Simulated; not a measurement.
# AlAg: lattice vibrations and screening, part 2 of 4

This session takes AlAg and sets out to find the equilibrium cell, relax to small forces and stress, compute the phonons at Γ and, if it has a gap, its response to an electric field and read the electric field gradients at the nuclei.

DFT LDA, scalar-relativistic, plane waves, PAW. The steps go on from the part before.

## (4) The relaxation

input.yaml

```yaml
crystal:
  lattice:
    - [1.449613214, 0.8369345793, 8.6731838469]
    - [-1.449613214, 0.8369345793, 8.6731838469]
    - [0.0, -1.6738691586, 8.6731838469]
  atoms:
    - { symbol: Al, position: [0.3757041131, 0.3757041131, 0.3757041131] }
    - { symbol: Al, position: [0.6242958869, 0.6242958869, 0.6242958869] }
    - { symbol: Ag, position: [0.8775879509, 0.8775879509, 0.8775879509] }
    - { symbol: Ag, position: [0.1224120491, 0.1224120491, 0.1224120491] }
basis:
  ecutwfc: 420
kpoints:
  mp_grid: { grid: [18, 18, 18] }
hamiltonian:
  xc: lda
scf:
  occupations: { method: gaussian, width: 0.1 }
output:
  forces: true
  stress: true
  eigenvalues: true
relax:
  adjacent_minimum: "off"
  f_tol: 0.005
  max_steps: 80
  cell: { stress_tol: 0.05 }
```

The run is started by

```
$ dft run input.yaml --threads 1 --pin off --max-ram 3072MiB --backend cpu --events-out ev --progress --plain --runs-dir out
```

Standard output:

```text
Warning: RAYON_NUM_THREADS=1 ignored (pool sized by the plan → 1); use --threads N
basis.fft_grid_basis auto: the FFT boxes are laid along the combinations [[1, 0, -1], [0, 1, -1], [0, 0, 1]] of the cell's own vectors, 2.899, 2.899 and 8.833 Å long. The dense box has 20×20×60 points. Along the cell's own vectors, as sized, it would have 60×60×60, 9.00 times as many. Of the 12 symmetry operations that the crystal satisfies within crystal.symmetry.tolerance (time reversal apart; of a slab, those that keep its plane) the dense box along the cell's own vectors carries 12, and the one as laid loses 8 of those. basis.fft_grid_basis: typed keeps the cell's own vectors: state it where this run's energies or levels are differenced outside the engine with another run's, or held beside a run that keeps those vectors.
Engine: dft, aarch64-unknown-linux-gnu
Pseudopotentials: kind: paw
Pseudopotential: Al, paw, valence charge 3, recommended cutoff 420 eV (normal), Al.paw
Pseudopotential: Ag, paw, valence charge 19, recommended cutoff 420 eV (normal), Ag.paw
Functional definition: SPW92
  exchange = slater_x
  correlation = pw_c
Crystal: 4 atoms, lattice volume = 63.135 Å³
Basis set: ecut = 420 eV, 1241 PW (Γ), FFT grids on a1−a3, a2−a3, a3
Bands: 27, of which v1, the nominal top of the filled ones, is band 22 counted from 1 (21 counted from 0)
Symmetry: 12 space group operations
Space group: R-3m (ITA 166), of the structure as read, at distance tolerance 4.0e-5 Å
k-points: 580 of 5832
Non-local potential: Al, projectors of the file, l = 0: 2, l = 1: 2, l = 2: 1
Non-local potential: Ag, projectors of the file, l = 0: 3, l = 1: 2, l = 2: 2, l = 3: 1
PAW form: soft (Blöchl's): semilocal exchange-correlation on the pseudo side does not see the compensation charge
PAW frozen core: Al, regenerated for the run's functional, and the local potential with it (the file was generated under x = pbe(κ = 0.804, μ = 0.2195149727645171), c = pbe(β = 0.06672455060314922))
PAW frozen core: Ag, regenerated for the run's functional, and the local potential with it (the file was generated under x = pbe(κ = 0.804, μ = 0.2195149727645171), c = pbe(β = 0.06672455060314922))
PAW one-centre angular grid: Al, 110 points (default); XC on 64 Gauss nodes
PAW one-centre angular grid: Ag, 590 points (default); XC on 64 Gauss nodes
Initial density: superposition of atomic densities (neutral atoms: chi_scale 0, normalization atom), corrected by the library's trained network
Initial wavefunctions: pseudopotential atomic-orbital guess
Functional: x = slater, c = lda
SCF iter   1: F=—  HF=-15942.368200 eV  |F-HF|=—  |Δ(HF+E_count)|=         —  Δρ=9.56e-3  dr2=1.08e-1  ethr=1.77e-3  ⟨swp⟩=5.7  Hψ=63531  notcnv=0
preconditioner: auto → Kerker (q_TF=auto, 2.569 Å⁻¹)  [metal: Δε(μ)=0.006 eV  Ē_g=8.856 eV  σ=0.100 eV  W_gap=0.04  n_scr=18 (ndim 8)  ℏωp=24.7 eV  f_vac=0.000  D(μ)=1.42/eV (n_scr^D=4)]
SCF iter   2: F=—  HF=-15942.353292 eV  |F-HF|=—  |Δ(HF+E_count)|=   1.49e-2  Δρ=4.05e-3  dr2=5.46e-2  ethr=2.46e-4  ⟨swp⟩=1.3  Hψ=22219  notcnv=0
SCF iter   3: F=—  HF=-15942.347698 eV  |F-HF|=—  |Δ(HF+E_count)|=   5.59e-3  Δρ=1.72e-3  dr2=1.57e-2  ethr=1.24e-4  ⟨swp⟩=1.0  Hψ=15280  notcnv=0
SCF iter   4: F=—  HF=-15942.345669 eV  |F-HF|=—  |Δ(HF+E_count)|=   2.03e-3  Δρ=4.60e-4  dr2=1.08e-4  ethr=3.58e-5  ⟨swp⟩=1.7  Hψ=15800  notcnv=0
SCF iter   5: F=—  HF=-15942.345678 eV  |F-HF|=—  |Δ(HF+E_count)|=   8.62e-6  Δρ=8.68e-5  dr2=4.21e-6  ethr=2.45e-7  ⟨swp⟩=2.1  Hψ=22546  notcnv=0
SCF iter   6: F=—  HF=-15942.345669 eV  |F-HF|=—  |Δ(HF+E_count)|=   8.58e-6  Δρ=2.07e-5  dr2=4.25e-7  ethr=9.58e-9  ⟨swp⟩=2.1  Hψ=22752  notcnv=0  defer=25
SCF iter   7: F=-15942.345669 eV  HF=-15942.345669 eV  |F-HF|=5.71e-9  |Δ(HF+E_count)|=   6.65e-8  Δρ=4.67e-6  dr2=1.45e-8  ethr=2.27e-10  ⟨swp⟩=7.1  Hψ=66275  notcnv=0
SCF 1 converged in 7 iterations: F = -15942.345669 eV  dr2 = 1.45e-8
relax step   1: F+E_penalty+E_count = -15942.34566918 eV  Δ(F+E_penalty+E_count) = +0.000e0 eV  max|allowed force component| = 3.289e-2 eV/Å  Δτ_max = 0.0000 Å  P = +0.237 GPa  Ω = 63.135 Å³  (7 SCF iters, dr2 threshold 1.00e-7 eV, accepted)
Crystal: 4 atoms, lattice volume = 63.186 Å³
Basis set: ecut = 420 eV, 1235 PW (Γ), FFT grids on a1−a3, a2−a3, a3
Initial density: handed on by an earlier stage of this run
Initial wavefunctions: those handed on with the density
iter 1 solved again at ethr=4.29e-6 eV; its pass at ethr=3.10e-3 eV (dr2=1.89e-3 eV) is discarded
SCF iter   1: F=—  HF=-15942.347487 eV  |F-HF|=—  |Δ(HF+E_count)|=         —  Δρ=7.31e-4  dr2=1.94e-3  ethr=4.29e-6  ⟨swp⟩=2.0  Hψ=85598  notcnv=0
preconditioner: auto → Kerker (q_TF=auto, 2.569 Å⁻¹)  [metal: Δε(μ)=0.012 eV  Ē_g=8.849 eV  σ=0.100 eV  W_gap=0.07  n_scr=18 (ndim 8)  ℏωp=24.7 eV  f_vac=0.000  D(μ)=1.45/eV (n_scr^D=4)]
SCF iter   2: F=—  HF=-15942.347334 eV  |F-HF|=—  |Δ(HF+E_count)|=   1.53e-4  Δρ=3.94e-4  dr2=7.22e-4  ethr=4.29e-6  ⟨swp⟩=1.0  Hψ=15660  notcnv=0
SCF iter   3: F=—  HF=-15942.347250 eV  |F-HF|=—  |Δ(HF+E_count)|=   8.34e-5  Δρ=1.47e-4  dr2=9.66e-5  ethr=1.64e-6  ⟨swp⟩=1.4  Hψ=15889  notcnv=0
SCF iter   4: F=—  HF=-15942.347232 eV  |F-HF|=—  |Δ(HF+E_count)|=   1.83e-5  Δρ=3.74e-5  dr2=1.20e-6  ethr=2.20e-7  ⟨swp⟩=1.6  Hψ=16337  notcnv=0
SCF iter   5: F=-15942.347232 eV  HF=-15942.347232 eV  |F-HF|=6.57e-8  |Δ(HF+E_count)|=   2.28e-7  Δρ=8.54e-6  dr2=8.88e-8  ethr=9.09e-10  ⟨swp⟩=5.3  Hψ=65363  notcnv=0
SCF 2 converged in 5 iterations: F = -15942.347232 eV  dr2 = 8.88e-8
relax step   2: F+E_penalty+E_count = -15942.34723171 eV  Δ(F+E_penalty+E_count) = -1.563e-3 eV  max|allowed force component| = 2.283e-2 eV/Å  Δτ_max = 0.0029 Å  P = +0.079 GPa  Ω = 63.186 Å³  energy of the carried Pulay correction = -1.449e-5 eV  (5 SCF iters, dr2 threshold 4.00e-7 eV, accepted)
Crystal: 4 atoms, lattice volume = 63.225 Å³
iter 1 solved again at ethr=3.32e-7 eV; its pass at ethr=3.10e-3 eV (dr2=1.46e-4 eV) is discarded
SCF iter   1: F=—  HF=-15942.347398 eV  |F-HF|=—  |Δ(HF+E_count)|=         —  Δρ=4.02e-4  dr2=1.63e-4  ethr=3.32e-7  ⟨swp⟩=2.0  Hψ=74646  notcnv=0
preconditioner: auto → Kerker (q_TF=auto, 2.568 Å⁻¹)  [metal: Δε(μ)=0.011 eV  Ē_g=8.831 eV  σ=0.100 eV  W_gap=0.06  n_scr=18 (ndim 8)  ℏωp=24.7 eV  f_vac=0.000  D(μ)=1.46/eV (n_scr^D=4)]
SCF iter   2: F=—  HF=-15942.347373 eV  |F-HF|=—  |Δ(HF+E_count)|=   2.45e-5  Δρ=1.86e-4  dr2=3.40e-5  ethr=3.32e-7  ⟨swp⟩=2.1  Hψ=22989  notcnv=0
SCF iter   3: F=—  HF=-15942.347368 eV  |F-HF|=—  |Δ(HF+E_count)|=   5.59e-6  Δρ=7.33e-5  dr2=8.45e-6  ethr=7.74e-8  ⟨swp⟩=1.0  Hψ=15664  notcnv=0
SCF iter   4: F=—  HF=-15942.347366 eV  |F-HF|=—  |Δ(HF+E_count)|=   1.61e-6  Δρ=1.63e-5  dr2=2.62e-7  ethr=1.92e-8  ⟨swp⟩=2.1  Hψ=20644  notcnv=0
SCF iter   5: F=-15942.347366 eV  HF=-15942.347366 eV  |F-HF|=1.59e-8  |Δ(HF+E_count)|=   6.25e-8  Δρ=4.63e-6  dr2=1.95e-8  ethr=3.63e-10  ⟨swp⟩=4.2  Hψ=52968  notcnv=0
SCF 3 converged in 5 iterations: F = -15942.347366 eV  dr2 = 1.95e-8
relax step   3: F+E_penalty+E_count = -15942.34736603 eV  Δ(F+E_penalty+E_count) = -1.343e-4 eV  max|allowed force component| = 1.178e-2 eV/Å  Δτ_max = 0.0031 Å  P = -0.030 GPa  Ω = 63.225 Å³  energy of the carried Pulay correction = -2.563e-5 eV  (5 SCF iters, dr2 threshold 1.60e-7 eV, accepted)
Crystal: 4 atoms, lattice volume = 63.207 Å³
iter 1 solved again at ethr=2.54e-8 eV; its pass at ethr=3.10e-3 eV (dr2=1.12e-5 eV) is discarded
SCF iter   1: F=—  HF=-15942.347393 eV  |F-HF|=—  |Δ(HF+E_count)|=         —  Δρ=1.25e-4  dr2=1.14e-5  ethr=2.54e-8  ⟨swp⟩=2.1  Hψ=70276  notcnv=0
preconditioner: auto → Kerker (q_TF=auto, 2.568 Å⁻¹)  [metal: Δε(μ)=0.003 eV  Ē_g=8.826 eV  σ=0.100 eV  W_gap=0.01  n_scr=18 (ndim 8)  ℏωp=24.7 eV  f_vac=0.000  D(μ)=1.46/eV (n_scr^D=4)]
SCF iter   2: F=—  HF=-15942.347399 eV  |F-HF|=—  |Δ(HF+E_count)|=   5.57e-6  Δρ=6.34e-5  dr2=2.34e-6  ethr=2.54e-8  ⟨swp⟩=2.1  Hψ=23148  notcnv=0
SCF iter   3: F=—  HF=-15942.347386 eV  |F-HF|=—  |Δ(HF+E_count)|=   1.22e-5  Δρ=2.06e-5  dr2=4.89e-7  ethr=5.32e-9  ⟨swp⟩=1.1  Hψ=15960  notcnv=0
SCF iter   4: F=—  HF=-15942.347386 eV  |F-HF|=—  |Δ(HF+E_count)|=   9.01e-8  Δρ=4.32e-6  dr2=4.21e-8  ethr=1.11e-9  ⟨swp⟩=1.8  Hψ=19175  notcnv=0
SCF iter   5: F=-15942.347386 eV  HF=-15942.347386 eV  |F-HF|=1.64e-9  |Δ(HF+E_count)|=   8.61e-9  Δρ=1.57e-6  dr2=2.01e-9  ethr=1.97e-11  ⟨swp⟩=4.0  Hψ=51680  notcnv=0
SCF 4 converged in 5 iterations: F = -15942.347386 eV  dr2 = 2.01e-9
relax step   4: F+E_penalty+E_count = -15942.34738633 eV  Δ(F+E_penalty+E_count) = -2.030e-5 eV  max|allowed force component| = 2.317e-3 eV/Å  Δτ_max = 0.0013 Å  P = +0.000 GPa  Ω = 63.207 Å³  energy of the carried Pulay correction = -2.048e-5 eV  (5 SCF iters, dr2 threshold 8.67e-9 eV, accepted)
Initial wavefunctions: pseudopotential atomic-orbital guess (no wavefunctions were taken with the density)
iter 1 solved again at ethr=1.55e-7 eV; its pass at ethr=3.10e-3 eV (dr2=6.83e-5 eV) is discarded
SCF iter   1: F=—  HF=-15942.347414 eV  |F-HF|=—  |Δ(HF+E_count)|=         —  Δρ=1.01e-5  dr2=9.80e-9  ethr=1.55e-7  ⟨swp⟩=3.0  Hψ=102548  notcnv=0
eigensolver tolerance schedule: the retry pair's looser diagonalisation over-reported the residual by 6962.13 of it (diagonalisation noise at 0.53 of the residual, at the tolerance the schedule requests for it); recorded, not acted on — ethr = c·dr2/N_el stays at c = 1.0e-1
preconditioner: auto → Kerker (q_TF=auto, 2.568 Å⁻¹)  [metal: Δε(μ)=0.002 eV  Ē_g=8.828 eV  σ=0.100 eV  W_gap=0.01  n_scr=18 (ndim 8)  ℏωp=24.7 eV  f_vac=0.000  D(μ)=1.46/eV (n_scr^D=4)]
SCF iter   2: F=—  HF=-15942.347409 eV  |F-HF|=—  |Δ(HF+E_count)|=   4.26e-6  Δρ=5.16e-6  dr2=2.31e-9  ethr=2.23e-11  ⟨swp⟩=2.6  Hψ=26772  notcnv=0
SCF iter   3: F=—  HF=-15942.347409 eV  |F-HF|=—  |Δ(HF+E_count)|=   4.87e-9  Δρ=7.04e-7  dr2=2.27e-10  ethr=5.25e-12  ⟨swp⟩=2.0  Hψ=28445  notcnv=0
SCF iter   4: F=-15942.347409 eV  HF=-15942.347409 eV  |F-HF|=3.09e-11  |Δ(HF+E_count)|=  5.28e-11  Δρ=1.19e-7  dr2=3.20e-11  ethr=1.00e-12  ⟨swp⟩=4.8  Hψ=58169  notcnv=0
SCF 5 converged in 4 iterations: F = -15942.347409 eV  dr2 = 3.20e-11
relax step   5: F+E_penalty+E_count = -15942.34740935 eV  Δ(F+E_penalty+E_count) = -2.302e-5 eV  max|allowed force component| = 2.321e-3 eV/Å  Δτ_max = 0.0000 Å  P = +0.001 GPa  Ω = 63.207 Å³  stress off target by 1.08e-2 GPa  SCF on the basis re-selected at this cell (its energy is not comparable with the rows above)  (4 SCF iters)
basis re-selected at this cell: Δ(F+E_penalty+E_count) = -2.302e-5 eV, ΔP = +0.001 GPa vs the last step (what re-selecting the basis moved, of the pressure what is left beyond the Pulay correction that the steps carried, after the strain that the cell walked since its last selection, with what the two solves' SCF thresholds leave and, on support functions, any second-order correction that the steps lacked; it is no measure of the basis error at this ecutwfc). This SCF's stress stands 1.08e-2 GPa from its target on what of the cell is left free (relax.cell.stress_tol is 5.00e-2 GPa) and its largest allowed force component is 2.32e-3 eV/Å (relax.f_tol is 5.00e-3 eV/Å): within both
SCF converged after 4 iterations
Free energy (F): -15942.347409 eV
Harris-Foulkes:  -15942.347409 eV  (|F-HF|=3.09e-11)
Internal energy: -15942.340112 eV  (E = F + TS)
E sigma→0 (E₀):  -15942.343761 eV
Entropy (-TS):   -0.007298 eV (-1.824 meV/atom)
Fermi energy:    13.678517 eV
--- Per-component energies (eV) ---
  E_band       = -579.796255
  E_kinetic    = 1103.034957
  E_local      = -9393.589906  (includes V_loc(G=0)·N_el)
  E_nonlocal   = 192.598659
  E_hartree    = 4440.155570
  E_xc         = -448.523846
  E_vxc        = -531.061672  (∫ρ·V_xc dr)
  E_paw        = -8425.149905  (= ΣΔE_a)
  E_vpaw       = -831.090425  (= ΣTr[D̂ρ^β])
  E_aug_tail   = 0.000518  (compensation charges beyond the density's cutoff)
  E_ewald      = -3412.427206
  E_core_change = 1.561048  (= ΣΔE_core)
  E_smearing   = -0.007298  (= −TS)
  E_closure    = 0.000000  (closes the sum)
  Σ components = -15942.347409   (vs F -15942.347409, Δ=0.00e0)
--- Forces (eV/Å), atoms counted from 1 ---
  atom   1  Al    -0.00000000    -0.00000000     0.00070437
  atom   2  Al     0.00000000     0.00000000    -0.00070437
  atom   3  Ag    -0.00000000    -0.00000000    -0.00232096
  atom   4  Ag     0.00000000     0.00000000     0.00232096
  max |Σ_I F_I| component: 3.47e-18 eV/Å
--- Stress (GPa, compression-positive) ---
        0.006819      -0.000000       0.000000
       -0.000000       0.006819      -0.000000
        0.000000      -0.000000      -0.010827
  P = ⅓ Tr σ = 0.0009 GPa (0.009 kbar)
--- Band table (eV; the first three rows and the last of 580) ---
  k-point 0: bands = ["-78.8456", "-78.8352", "-42.4818", "-42.3878", "-42.2943", "-42.2943", "-42.2791", "-42.2791", "2.9595", "5.1630", "6.0875", "6.8501", "8.1202", "8.2924", "8.2924", "8.3194", "8.3194", "9.1330", "9.1330", "9.5750", "9.5750", "11.2976", "13.8924", "22.1349", "22.6677", "24.2230", "24.2230"]
  k-point 1: bands = ["-78.8452", "-78.8349", "-42.4808", "-42.3882", "-42.2978", "-42.2954", "-42.2828", "-42.2799", "3.0322", "5.2230", "6.1754", "6.8932", "8.1203", "8.2716", "8.2984", "8.3369", "8.3541", "9.0999", "9.1188", "9.4366", "9.5780", "11.5171", "13.9526", "22.0913", "22.6954", "22.9732", "23.4022"]
  k-point 2: bands = ["-78.8440", "-78.8341", "-42.4779", "-42.3896", "-42.3078", "-42.2986", "-42.2936", "-42.2823", "3.2493", "5.3987", "6.4278", "7.0115", "8.0934", "8.2251", "8.2577", "8.4478", "8.4670", "8.9423", "9.0892", "9.2571", "9.5840", "12.0158", "14.1377", "20.9041", "22.2707", "22.5043", "22.7538"]
  k-point 579: bands = ["-78.8456", "-78.8352", "-42.4818", "-42.3878", "-42.2943", "-42.2943", "-42.2791", "-42.2791", "3.0871", "4.5009", "6.5692", "7.2798", "8.2923", "8.2923", "8.3194", "8.3194", "8.9825", "9.0836", "9.1327", "9.1327", "9.5753", "9.5753", "16.2055", "18.6383", "24.2197", "24.2197", "24.6261"]
--- Relaxed structure (4 steps of the walk, 4 accepted, 1 SCFs on fresh bases) ---
  F+E_penalty+E_count = -15942.34740935 eV   max|allowed force component| = 2.321e-3 eV/Å   (the final SCF, on the basis selected at the relaxed cell)
  cell:  # Å, volume = 63.2072 Å³
    - [1.4451235797909938, 0.8343424878046077, 8.737072389006086]
    - [-1.4451235797909938, 0.8343424878046077, 8.737072389006086]
    - [1.6372637306084634e-32, -1.6686849756092155, 8.737072389006086]
  atoms:
    - { symbol: Al, position: [0.3757621925723632, 0.3757621925723632, 0.3757621925723632] }
    - { symbol: Al, position: [0.6242378074276368, 0.6242378074276368, 0.6242378074276368] }
    - { symbol: Ag, position: [0.8774119396797603, 0.8774119396797603, 0.8774119396797603] }
    - { symbol: Ag, position: [0.12258806032023968, 0.12258806032023968, 0.12258806032023968] }
```

It took 4.1 min on 1 thread of Arm Neoverse V1, shared host; peak memory 0.91 GiB.

Relaxation path:

```csv
step,E - E(step 1) (eV/cell),largest force component (eV/Å),pressure (GPa),volume (Å³)
1,0.0000,0.0329,0.24,63.14
2,-0.0016,0.0228,0.08,63.19
3,-0.0017,0.0118,-0.03,63.23
4,-0.0017,0.0023,0.00,63.21
5,-0.0017,0.0023,0.00,63.21
```

Step 1 is the start. Step 5 repeats the geometry before it on a plane-wave basis chosen anew for that cell, so its energy need not be comparable with the rows above.

Lengths and angles in the start's conventional setting:

|  | before | after | change |
| --- | --- | --- | --- |
| a (Å) | 2.899 | 2.890 | -0.3 % |
| b (Å) | 2.899 | 2.890 | -0.3 % |
| c (Å) | 26.020 | 26.211 | +0.7 % |
| volume (Å³/atom) | 15.78 | 15.80 | +0.1 % |
| shortest distance (Å) | 2.672 | 2.683 | +0.4 % |
| space group (0.01 Å) | R-3m | R-3m | same |

The run keeps the 12 symmetry operations of the start, so it could not have lowered the symmetry.

(Continued in part 3 of 4.)
